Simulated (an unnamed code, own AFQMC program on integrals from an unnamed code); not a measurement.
# TaC₃NH₉Cl (singlet): AFQMC on the coupled-cluster ladder, def2-SVP

How near does AFQMC come to the top of the ladder for TaC₃NH₉Cl (singlet)?

Computed with the unnamed code, Gaussian basis, and an in-house AFQMC program on its integrals; all values are calculated. Level: def2-SVP, frozen cores.

The runs, in order: PBE (unrestricted); CCSD(T) on RHF; r2SCAN (unrestricted); PBE0 (unrestricted); B3LYP (unrestricted); CCSD(T) on RHF; MP2 on RHF; wB97M-V (unrestricted); PBE (unrestricted); B2PLYP (unrestricted); r2SCAN (unrestricted); PBE0 (unrestricted); B3LYP (unrestricted); wB97M-V (unrestricted); B2PLYP (unrestricted); Phaseless AFQMC, CISD trial on RHF; UHF.

20 further runs of the same task are left out: 5 that didn't finish, 15 set aside as unsound or not needed.

## (1) What is computed

The geometry is a PBE0/def2-SVP stationary point (not a proven minimum). No spin-orbit coupling is included. Elements past krypton take def2 core potentials.

15 atoms, charge 0, spin multiplicity 1.

Atoms are counted from 1 here; the program's logs count them from 0.

Bond lengths: C1–N2 1.417 Å, C1–H7 1.104 Å, C1–H8 1.104 Å, C1–H9 1.104 Å, N2–Ta3 1.760 Å, Ta3–C4 2.151 Å, Ta3–C5 2.150 Å, Ta3–Cl6 2.341 Å, C4–H10 1.106 Å, C4–H11 1.103 Å, C4–H12 1.104 Å, C5–H13 1.103 Å, C5–H14 1.105 Å, C5–H15 1.106 Å. Angles: N2–C1–H7 111.3°, N2–C1–H8 111.3°, N2–C1–H9 111.4°, H7–C1–H8 107.5°, H7–C1–H9 107.6°, H8–C1–H9 107.5°, C1–N2–Ta3 175.7°, N2–Ta3–C4 103.6°, N2–Ta3–C5 103.6°, N2–Ta3–Cl6 112.9°, C4–Ta3–C5 107.5°, C4–Ta3–Cl6 114.0°, C5–Ta3–Cl6 114.2°, Ta3–C4–H10 110.1°, Ta3–C4–H11 112.3°, Ta3–C4–H12 110.7°, H10–C4–H11 108.2°, H10–C4–H12 108.4° and more.

Coordinates:

```xyz
15
charge 0, multiplicity 1
C    -0.5917   -2.4954    0.3041
N    -0.2094   -1.1328    0.3786
Ta    0.2914    0.5396    0.6004
C     1.8432    0.8019   -0.8660
C    -1.4157    1.6710   -0.0556
Cl    0.9640    1.0042    2.7938
H    -0.7848   -2.8005   -0.7393
H    -1.5126   -2.6863    0.8826
H     0.1960   -3.1572    0.7049
H     2.2346    1.8360   -0.8240
H     2.6870    0.1079   -0.7108
H     1.4548    0.6174   -1.8831
H    -2.3297    1.4298    0.5125
H    -1.6300    1.4591   -1.1183
H    -1.2190    2.7545    0.0495
```

## (2) PBE (unrestricted)

in.yaml reads:

```yaml
crystal:
  periodic: [false, false, false]
  atoms:
    - {symbol: C, position_ang: [-0.591724, -2.495370, 0.304082]}
    - {symbol: N, position_ang: [-0.209367, -1.132768, 0.378561]}
    - {symbol: Ta, position_ang: [0.291406, 0.539638, 0.600407]}
    - {symbol: C, position_ang: [1.843220, 0.801911, -0.865985]}
    - {symbol: C, position_ang: [-1.415696, 1.670986, -0.055613]}
    - {symbol: Cl, position_ang: [0.964022, 1.004246, 2.793800]}
    - {symbol: H, position_ang: [-0.784791, -2.800526, -0.739279]}
    - {symbol: H, position_ang: [-1.512635, -2.686271, 0.882588]}
    - {symbol: H, position_ang: [0.195972, -3.157199, 0.704917]}
    - {symbol: H, position_ang: [2.234622, 1.835956, -0.824037]}
    - {symbol: H, position_ang: [2.686985, 0.107931, -0.710805]}
    - {symbol: H, position_ang: [1.454801, 0.617428, -1.883065]}
    - {symbol: H, position_ang: [-2.329681, 1.429817, 0.512532]}
    - {symbol: H, position_ang: [-1.629982, 1.459084, -1.118312]}
    - {symbol: H, position_ang: [-1.218953, 2.754538, 0.049509]}
basis:
  gaussian: {orbitals: def2-SVP}
magnetization: {spin_polarized: true, initial_magnetization: 0}
hamiltonian: {xc: {name: PBE}}
output: {orbitals: {seedname: orbitals}}
```

Started as:

```console
$ dft run in.yaml --threads 1 --pin off --events-out ev --progress --plain --max-ram 8192MiB --backend cpu
```

Standard output:

```text
Functional definition: PBE
  name "PBE"
  cite "Perdew, Burke & Ernzerhof, Phys. Rev. Lett. 77, 3865 (1996) doi:10.1103/PhysRevLett.77.3865"
  parent pbe
  parameter kappa = 0.804
  parameter beta = 0.06672455060314922
  exchange = pbe_x(kappa = kappa, mu = beta*pi^2/3)
  correlation = pbe_c(beta = beta)
1667 factors; their error is unknown
mean field evaluation 1: about -18780.6268 eV, gradient 7.4e1 eV
mean field evaluation 2: about -18592.2306 eV, gradient 1.9e2 eV
mean field evaluation 4: about -18803.3932 eV, gradient 2.9e1 eV
mean field evaluation 8: about -18806.9846 eV, gradient 1.0e0 eV
mean field evaluation 16: about -18806.9049 eV, gradient 1.6e-3 eV
mean field -18806.90491333 eV, -691.1410077868 hartree, gradient 1.4e-5 eV, S^2 0.000000; 0 other end points of the search recorded, 0 dependent functions left out
reference -18806.90497455 eV, -691.1410100367 hartree; 32, 32 occupied and 119, 119 virtual orbitals, 1667 factors
Total energy: -18806.90497455 eV, -691.1410100367 hartree
```

It took 9 s on 1 thread of AMD EPYC 7R13 (Zen 3), shared host; peak memory 0.72 GiB.

From the report: ⟨S²⟩ of the determinant 0.000 (pure singlet: 0.00).

## (3) CCSD(T) on RHF

in.yaml: that of step 2 with these lines changed.

```diff
@@ -20,4 +20,3 @@
   gaussian: {orbitals: def2-SVP}
-magnetization: {spin_polarized: true, initial_magnetization: 0}
-hamiltonian: {xc: {name: PBE}}
-output: {orbitals: {seedname: orbitals}}
+magnetization: {spin_polarized: false}
+correlation: {method: ccsd_t, electrons: outside_noble_gas, hamiltonian_folder: ham}
```

Started as:

```console
$ dft run in.yaml --threads 1 --pin off --events-out ev --progress --plain --max-ram 24576MiB --backend cuda --devices 0, --max-vram 18GiB
```

Standard output (excerpt; [...] marks lines left out):

```text
Functional definition: HF
  name "HF"
  cite "Fock, Z. Phys. 61, 126 (1930) doi:10.1007/BF01340294"
  parent pbe
[...]
1528 factors; integrals over basis functions are off by at most 1.3e-3 eV
[...]
mean field -18748.17203223 eV, -688.9826142169 hartree, gradient 2.6e-6 eV, S^2 0.000000; 0 other end points of the search recorded, 0 dependent functions left out
13 core orbitals not correlated: weight in the atoms' cores, before any rotation towards them, 0.987 or more for the frozen orbitals, at most 0.004 for the correlated occupied ones
reference -18748.17203223 eV, -688.9826142169 hartree; 19, 19 occupied and 119, 119 virtual orbitals, 1528 factors
second order -24.77157334 eV of doubles, -0.00000000 eV of singles
cycle   1  -24.87609623 eV  change   -1.0e-1 eV  update   1.9e-1
[...]
cycle  11  -25.98264083 eV  change   -3.1e-6 eV  update   2.4e-5
perturbative correction -1.01294182 eV, -0.0372249252 hartree
Total energy: -18775.16761487 eV, -689.9746835810 hartree
```

Run time: 21 s. Hardware: 1 × NVIDIA H100 80GB HBM3 with 1 thread of AMD EPYC 7R13 (Zen 3), shared host; peak host memory 0.79 GiB.

From the report: correlation -26.9956 eV; T1 0.018; largest double amplitude 0.03.

This run also writes the integrals to the folder ham.

## (4) r2SCAN (unrestricted)

in.yaml: that of step 3 with these lines changed.

```diff
@@ -20,3 +20,3 @@
   gaussian: {orbitals: def2-SVP}
-magnetization: {spin_polarized: false}
-correlation: {method: ccsd_t, electrons: outside_noble_gas, hamiltonian_folder: ham}
+magnetization: {spin_polarized: true, initial_magnetization: 0}
+hamiltonian: {xc: {name: r2SCAN}}
```

Started as:

```console
$ dft run in.yaml --threads 1 --pin off --events-out ev --progress --plain --max-ram 8192MiB --backend cpu
```

Standard output:

```text
Functional definition: r2SCAN
  name "r2SCAN"
  cite "Furness, Kaplan, Ning, Perdew & Sun, J. Phys. Chem. Lett. 11, 8208 (2020) doi:10.1021/acs.jpclett.0c02405"
  cite "Furness, Kaplan, Ning, Perdew & Sun, J. Phys. Chem. Lett. 11, 9248 (2020) doi:10.1021/acs.jpclett.0c03077"
  parent r2scan
  parameter k0 = 0.174
  parameter k1 = 0.065
  parameter a1 = 4.9479
  exchange = r2scan_x(k0 = k0, k1 = k1, a1 = a1)
  correlation = r2scan_c
1667 factors; their error is unknown
mean field evaluation 1: about -18793.0659 eV, gradient 6.8e1 eV
mean field evaluation 2: about -18641.6057 eV, gradient 1.7e2 eV
mean field evaluation 4: about -18812.9388 eV, gradient 2.0e1 eV
mean field evaluation 8: about -18814.7682 eV, gradient 4.2e-1 eV
mean field evaluation 16: about -18814.6910 eV, gradient 2.5e-4 eV
mean field -18814.69101023 eV, -691.4271415705 hartree, gradient 6.0e-5 eV, S^2 0.000000; 0 other end points of the search recorded, 0 dependent functions left out
reference -18814.69103323 eV, -691.4271424157 hartree; 32, 32 occupied and 119, 119 virtual orbitals, 1667 factors
Total energy: -18814.69103323 eV, -691.4271424157 hartree
```

It took 18 s on 1 thread of AMD EPYC 7R13 (Zen 3), shared host; peak memory 0.72 GiB.

From the report: ⟨S²⟩ of the determinant 0.000 (pure singlet: 0.00).

## (5) PBE0 (unrestricted)

in.yaml: that of step 4 with these lines changed.

```diff
@@ -21,2 +21,3 @@
 magnetization: {spin_polarized: true, initial_magnetization: 0}
-hamiltonian: {xc: {name: r2SCAN}}
+hamiltonian: {xc: {name: PBE0}}
+output: {orbitals: {seedname: orbitals}}
```

Launched as before.

Standard output:

```text
Functional definition: PBE0
  name "PBE0"
  cite "Adamo & Barone, J. Chem. Phys. 110, 6158 (1999) doi:10.1063/1.478522"
  cite "Perdew, Burke & Ernzerhof, Phys. Rev. Lett. 77, 3865 (1996) doi:10.1103/PhysRevLett.77.3865"
  parent pbe
  parameter a = 0.25
  parameter kappa = 0.804
  parameter beta = 0.06672455060314922
  exchange = (1 - a)*pbe_x(kappa = kappa, mu = beta*pi^2/3) + a*exact_x
  correlation = pbe_c(beta = beta)
1528 factors; integrals over basis functions are off by at most 1.3e-3 eV
mean field evaluation 1: about -18789.9041 eV, gradient 6.1e1 eV
mean field evaluation 2: about -18697.6020 eV, gradient 1.5e2 eV
mean field evaluation 4: about -18806.4368 eV, gradient 1.1e1 eV
mean field evaluation 8: about -18807.2537 eV, gradient 1.2e0 eV
mean field evaluation 16: about -18807.2615 eV, gradient 6.0e-4 eV
mean field -18807.26148303 eV, -691.1541114816 hartree, gradient 4.8e-5 eV, S^2 0.000000; 0 other end points of the search recorded, 0 dependent functions left out
reference -18807.26152891 eV, -691.1541131677 hartree; 32, 32 occupied and 119, 119 virtual orbitals, 1528 factors
Total energy: -18807.26152891 eV, -691.1541131677 hartree
```

It took 14 s on 1 thread of AMD EPYC 7R13 (Zen 3), shared host; peak memory 0.72 GiB.

From the report: ⟨S²⟩ of the determinant 0.000 (pure singlet: 0.00).

## (6) B3LYP (unrestricted)

in.yaml: that of step 5 with these lines changed.

```diff
@@ -21,3 +21,2 @@
 magnetization: {spin_polarized: true, initial_magnetization: 0}
-hamiltonian: {xc: {name: PBE0}}
-output: {orbitals: {seedname: orbitals}}
+hamiltonian: {xc: {name: B3LYP}}
```

Launched as before.

Standard output (excerpt; [...] marks lines left out):

```text
Functional definition: B3LYP
  name "B3LYP"
  cite "Stephens, Devlin, Chabalowski & Frisch, J. Phys. Chem. 98, 11623 (1994) doi:10.1021/j100096a001"
  cite "Becke, Phys. Rev. A 38, 3098 (1988) doi:10.1103/PhysRevA.38.3098"
  cite "Lee, Yang & Parr, Phys. Rev. B 37, 785 (1988) doi:10.1103/PhysRevB.37.785"
  cite "Vosko, Wilk & Nusair, Can. J. Phys. 58, 1200 (1980) doi:10.1139/p80-159"
[...]
1528 factors; integrals over basis functions are off by at most 1.3e-3 eV
[...]
mean field -18818.56744552 eV, -691.5695979395 hartree, gradient 3.6e-5 eV, S^2 0.000000; 0 other end points of the search recorded, 0 dependent functions left out
reference -18818.56777785 eV, -691.5696101525 hartree; 32, 32 occupied and 119, 119 virtual orbitals, 1528 factors
Total energy: -18818.56777785 eV, -691.5696101525 hartree
```

Run time: 12 s. Hardware: 1 thread of AMD EPYC 7R13 (Zen 3), shared host; peak memory 0.72 GiB.

From the report: ⟨S²⟩ of the determinant 0.000 (pure singlet: 0.00).

## (7) CCSD(T) on RHF

in.yaml: that of step 6 with these lines changed.

```diff
@@ -19,4 +19,4 @@
 basis:
-  gaussian: {orbitals: def2-SVP}
-magnetization: {spin_polarized: true, initial_magnetization: 0}
-hamiltonian: {xc: {name: B3LYP}}
+  gaussian: {orbitals: def2-TZVPP}
+magnetization: {spin_polarized: false}
+correlation: {method: ccsd_t, electrons: outside_noble_gas}
```

Started as:

```console
$ dft run in.yaml --threads 1 --pin off --events-out ev --progress --plain --max-ram 24576MiB --backend cuda --devices 0, --max-vram 18GiB
```

Standard output (excerpt; [...] marks lines left out):

```text
Functional definition: HF
  name "HF"
  cite "Fock, Z. Phys. 61, 126 (1930) doi:10.1007/BF01340294"
  parent pbe
[...]
2056 factors; integrals over basis functions are off by at most 1.2e-3 eV
[...]
mean field -18758.42314242 eV, -689.3593355682 hartree, gradient 1.3e-6 eV, S^2 0.000000; 0 other end points of the search recorded, 0 dependent functions left out
13 core orbitals not correlated: weight in the atoms' cores, before any rotation towards them, 0.986 or more for the frozen orbitals, at most 0.005 for the correlated occupied ones
reference -18758.42314242 eV, -689.3593355682 hartree; 19, 19 occupied and 316, 316 virtual orbitals, 2056 factors
second order -30.67404734 eV of doubles, -0.00000000 eV of singles
cycle   1  -30.45014080 eV  change    2.2e-1 eV  update   1.9e-1
[...]
cycle  11  -31.64225933 eV  change    1.9e-5 eV  update   2.6e-5
perturbative correction -1.58783283 eV, -0.0583517803 hartree
Total energy: -18791.65323458 eV, -690.5805189309 hartree
```

It took 39 s on 1 × NVIDIA H100 80GB HBM3 with 1 thread of AMD EPYC 7R13 (Zen 3), shared host; peak host memory 0.86 GiB.

From the report: correlation -33.2301 eV; T1 0.017; largest double amplitude 0.04.

## (8) MP2 on RHF

in.yaml: that of step 7 with these lines changed.

```diff
@@ -19,4 +19,4 @@
 basis:
-  gaussian: {orbitals: def2-TZVPP}
+  gaussian: {orbitals: "def2-QZVPP.json"}
 magnetization: {spin_polarized: false}
-correlation: {method: ccsd_t, electrons: outside_noble_gas}
+correlation: {method: mp2, electrons: outside_noble_gas}
```

Same command.

Standard output:

```text
Functional definition: HF
  name "HF"
  cite "Fock, Z. Phys. 61, 126 (1930) doi:10.1007/BF01340294"
  parent pbe
  exchange = exact_x
  correlation = 0
3853 factors; integrals over basis functions are off by at most 1.1e-3 eV
mean field evaluation 1: about -18749.5953 eV, gradient 6.4e1 eV
mean field evaluation 2: about -18749.7817 eV, gradient 6.4e1 eV
mean field evaluation 4: about -18758.6556 eV, gradient 1.2e1 eV
mean field evaluation 8: about -18759.0184 eV, gradient 8.3e-1 eV
mean field evaluation 16: about -18759.0215 eV, gradient 1.4e-6 eV
mean field -18759.02154198 eV, -689.3813263463 hartree, gradient 1.3e-6 eV, S^2 0.000000; 0 other end points of the search recorded, 0 dependent functions left out
13 core orbitals not correlated: weight in the atoms' cores, before any rotation towards them, 0.986 or more for the frozen orbitals, at most 0.005 for the correlated occupied ones
reference -18759.02154198 eV, -689.3813263463 hartree; 19, 19 occupied and 617, 617 virtual orbitals, 3853 factors
second order -32.70038718 eV of doubles, -0.00000000 eV of singles
Total energy: -18791.72192916 eV, -690.5830434099 hartree
```

It took 18 s on 1 × NVIDIA H100 80GB HBM3 with 1 thread of AMD EPYC 7R13 (Zen 3), shared host; peak host memory 1.2 GiB.

## (9) wB97M-V (unrestricted)

in.yaml: that of step 8 with these lines changed.

```diff
@@ -19,4 +19,5 @@
 basis:
-  gaussian: {orbitals: "def2-QZVPP.json"}
-magnetization: {spin_polarized: false}
-correlation: {method: mp2, electrons: outside_noble_gas}
+  gaussian: {orbitals: def2-SVP}
+magnetization: {spin_polarized: true, initial_magnetization: 0}
+hamiltonian: {xc: {name: wB97M-V}}
+output: {orbitals: {seedname: orbitals}}
```

Started as:

```console
$ dft run in.yaml --threads 1 --pin off --events-out ev --progress --plain --max-ram 8192MiB --backend cpu
```

Standard output (excerpt; [...] marks lines left out):

```text
Functional definition: wB97M-V
  name "wB97M-V"
  cite "Mardirossian & Head-Gordon, J. Chem. Phys. 144, 214110 (2016) doi:10.1063/1.4952647"
  cite "Becke, J. Chem. Phys. 107, 8554 (1997) doi:10.1063/1.475007"
  cite "Vydrov & Van Voorhis, J. Chem. Phys. 133, 244103 (2010) doi:10.1063/1.3521275"
  # Of w^i u^j: cxij and so on, Table III.
[...]
  gx(w, u) = 1 - cx + cx01*u + cx10*w
  gss(w, u) = css00 + css04*u^4 + css10*w + css20*w^2 + css43*w^4*u^3
  gos(w, u) = cos00 + cos10*w + (cos20 + cos21*u)*w^2 + (cos60 + cos61*u)*w^6
[...]
      + integral(e_c_pw_mod_opposite_spin*gos(b97_w_opposite, b97_u_opposite)) + vv10(b, c)
1528 factors; integrals over basis functions are off by at most 1.3e-3 eV
408 factors; integrals over basis functions are off by at most 9.0e-6 eV
[...]
mean field -18811.49540294 eV, -691.3097051684 hartree, gradient 5.8e-5 eV, S^2 0.000000; 0 other end points of the search recorded, 0 dependent functions left out
reference -18811.49547626 eV, -691.3097078631 hartree; 32, 32 occupied and 119, 119 virtual orbitals, 1528 factors
Total energy: -18811.49547626 eV, -691.3097078631 hartree
```

It took 48 s on 1 thread of AMD EPYC 7R13 (Zen 3), shared host; peak memory 0.99 GiB.

From the report: ⟨S²⟩ of the determinant 0.000 (pure singlet: 0.00).

## (10) PBE (unrestricted)

in.yaml: that of step 9 with these lines changed.

```diff
@@ -19,5 +19,5 @@
 basis:
-  gaussian: {orbitals: def2-SVP}
+  gaussian: {orbitals: def2-TZVP}
 magnetization: {spin_polarized: true, initial_magnetization: 0}
-hamiltonian: {xc: {name: wB97M-V}}
+hamiltonian: {xc: {name: PBE}}
 output: {orbitals: {seedname: orbitals}}
```

Started as:

```console
$ dft run in.yaml --threads 1 --pin off --events-out ev --progress --plain --max-ram 24576MiB --backend cuda --devices 0, --max-vram 18GiB
```

Standard output:

```text
Functional definition: PBE
  name "PBE"
  cite "Perdew, Burke & Ernzerhof, Phys. Rev. Lett. 77, 3865 (1996) doi:10.1103/PhysRevLett.77.3865"
  parent pbe
  parameter kappa = 0.804
  parameter beta = 0.06672455060314922
  exchange = pbe_x(kappa = kappa, mu = beta*pi^2/3)
  correlation = pbe_c(beta = beta)
1684 factors; their error is unknown
mean field evaluation 1: about -18783.8800 eV, gradient 8.7e1 eV
mean field evaluation 2: about -18553.9720 eV, gradient 2.1e2 eV
mean field evaluation 4: about -18806.4264 eV, gradient 5.0e1 eV
mean field evaluation 8: about -18816.8960 eV, gradient 1.5e0 eV
mean field evaluation 16: about -18816.8622 eV, gradient 9.5e-3 eV
mean field -18816.86216134 eV, -691.5069299018 hartree, gradient 1.7e-5 eV, S^2 0.000000; 0 other end points of the search recorded, 0 dependent functions left out
reference -18816.86221542 eV, -691.5069318894 hartree; 32, 32 occupied and 223, 223 virtual orbitals, 1684 factors
Total energy: -18816.86221542 eV, -691.5069318894 hartree
```

Wall time 14 s (1 × NVIDIA H100 80GB HBM3 with 1 thread of AMD EPYC 7R13 (Zen 3), shared host); peak host memory 0.88 GiB.

From the report: ⟨S²⟩ of the determinant 0.000 (pure singlet: 0.00).

## (11) B2PLYP (unrestricted)

in.yaml: that of step 10 with these lines changed.

```diff
@@ -19,5 +19,5 @@
 basis:
-  gaussian: {orbitals: def2-TZVP}
+  gaussian: {orbitals: def2-SVP}
 magnetization: {spin_polarized: true, initial_magnetization: 0}
-hamiltonian: {xc: {name: PBE}}
-output: {orbitals: {seedname: orbitals}}
+hamiltonian: {xc: {name: B2PLYP}}
+correlation: {electrons: outside_noble_gas}
```

Started as:

```console
$ dft run in.yaml --threads 1 --pin off --events-out ev --progress --plain --max-ram 8192MiB --backend cpu
```

Standard output (excerpt; [...] marks lines left out):

```text
Functional definition: B2PLYP
  name "B2PLYP"
  cite "Grimme, J. Chem. Phys. 124, 034108 (2006) doi:10.1063/1.2148954"
  cite "Becke, Phys. Rev. A 38, 3098 (1988) doi:10.1103/PhysRevA.38.3098"
  cite "Lee, Yang & Parr, Phys. Rev. B 37, 785 (1988) doi:10.1103/PhysRevB.37.785"
[...]
1528 factors; integrals over basis functions are off by at most 1.3e-3 eV
[...]
mean field -18794.38313879 eV, -690.6808410602 hartree, gradient 1.7e-6 eV, S^2 0.000000; 0 other end points of the search recorded, 0 dependent functions left out
13 core orbitals not correlated: weight in the atoms' cores, before any rotation towards them, 0.990 or more for the frozen orbitals, at most 0.003 for the correlated occupied ones
reference -18794.38334981 eV, -690.6808488150 hartree; 19, 19 occupied and 119, 119 virtual orbitals, 1528 factors
second order -31.10772877 eV of doubles, -0.00000000 eV of singles
Total energy: -18802.78243658 eV, -690.9895095606 hartree
```

It took 17 s on 1 thread of AMD EPYC 7R13 (Zen 3), shared host; peak memory 0.72 GiB.

From the report: ⟨S²⟩ of the determinant 0.000 (pure singlet: 0.00).

## (12) r2SCAN (unrestricted)

in.yaml: that of step 11 with these lines changed.

```diff
@@ -19,5 +19,4 @@
 basis:
-  gaussian: {orbitals: def2-SVP}
+  gaussian: {orbitals: def2-TZVP}
 magnetization: {spin_polarized: true, initial_magnetization: 0}
-hamiltonian: {xc: {name: B2PLYP}}
-correlation: {electrons: outside_noble_gas}
+hamiltonian: {xc: {name: r2SCAN}}
```

Started as:

```console
$ dft run in.yaml --threads 1 --pin off --events-out ev --progress --plain --max-ram 24576MiB --backend cuda --devices 0, --max-vram 18GiB
```

Standard output:

```text
Functional definition: r2SCAN
  name "r2SCAN"
  cite "Furness, Kaplan, Ning, Perdew & Sun, J. Phys. Chem. Lett. 11, 8208 (2020) doi:10.1021/acs.jpclett.0c02405"
  cite "Furness, Kaplan, Ning, Perdew & Sun, J. Phys. Chem. Lett. 11, 9248 (2020) doi:10.1021/acs.jpclett.0c03077"
  parent r2scan
  parameter k0 = 0.174
  parameter k1 = 0.065
  parameter a1 = 4.9479
  exchange = r2scan_x(k0 = k0, k1 = k1, a1 = a1)
  correlation = r2scan_c
1684 factors; their error is unknown
mean field evaluation 1: about -18797.2886 eV, gradient 7.9e1 eV
mean field evaluation 2: about -18613.8234 eV, gradient 1.9e2 eV
mean field evaluation 4: about -18819.6659 eV, gradient 3.4e1 eV
mean field evaluation 8: about -18824.6851 eV, gradient 6.7e-1 eV
mean field evaluation 16: about -18824.6518 eV, gradient 5.2e-4 eV
mean field -18824.65176482 eV, -691.7931925497 hartree, gradient 4.4e-5 eV, S^2 0.000000; 0 other end points of the search recorded, 0 dependent functions left out
reference -18824.65178221 eV, -691.7931931890 hartree; 32, 32 occupied and 223, 223 virtual orbitals, 1684 factors
Total energy: -18824.65178221 eV, -691.7931931890 hartree
```

Wall time 17 s (1 × NVIDIA H100 80GB HBM3 with 1 thread of AMD EPYC 7R13 (Zen 3), shared host); peak host memory 0.98 GiB.

From the report: ⟨S²⟩ of the determinant 0.000 (pure singlet: 0.00).

(Continued in part 2 of 2.)
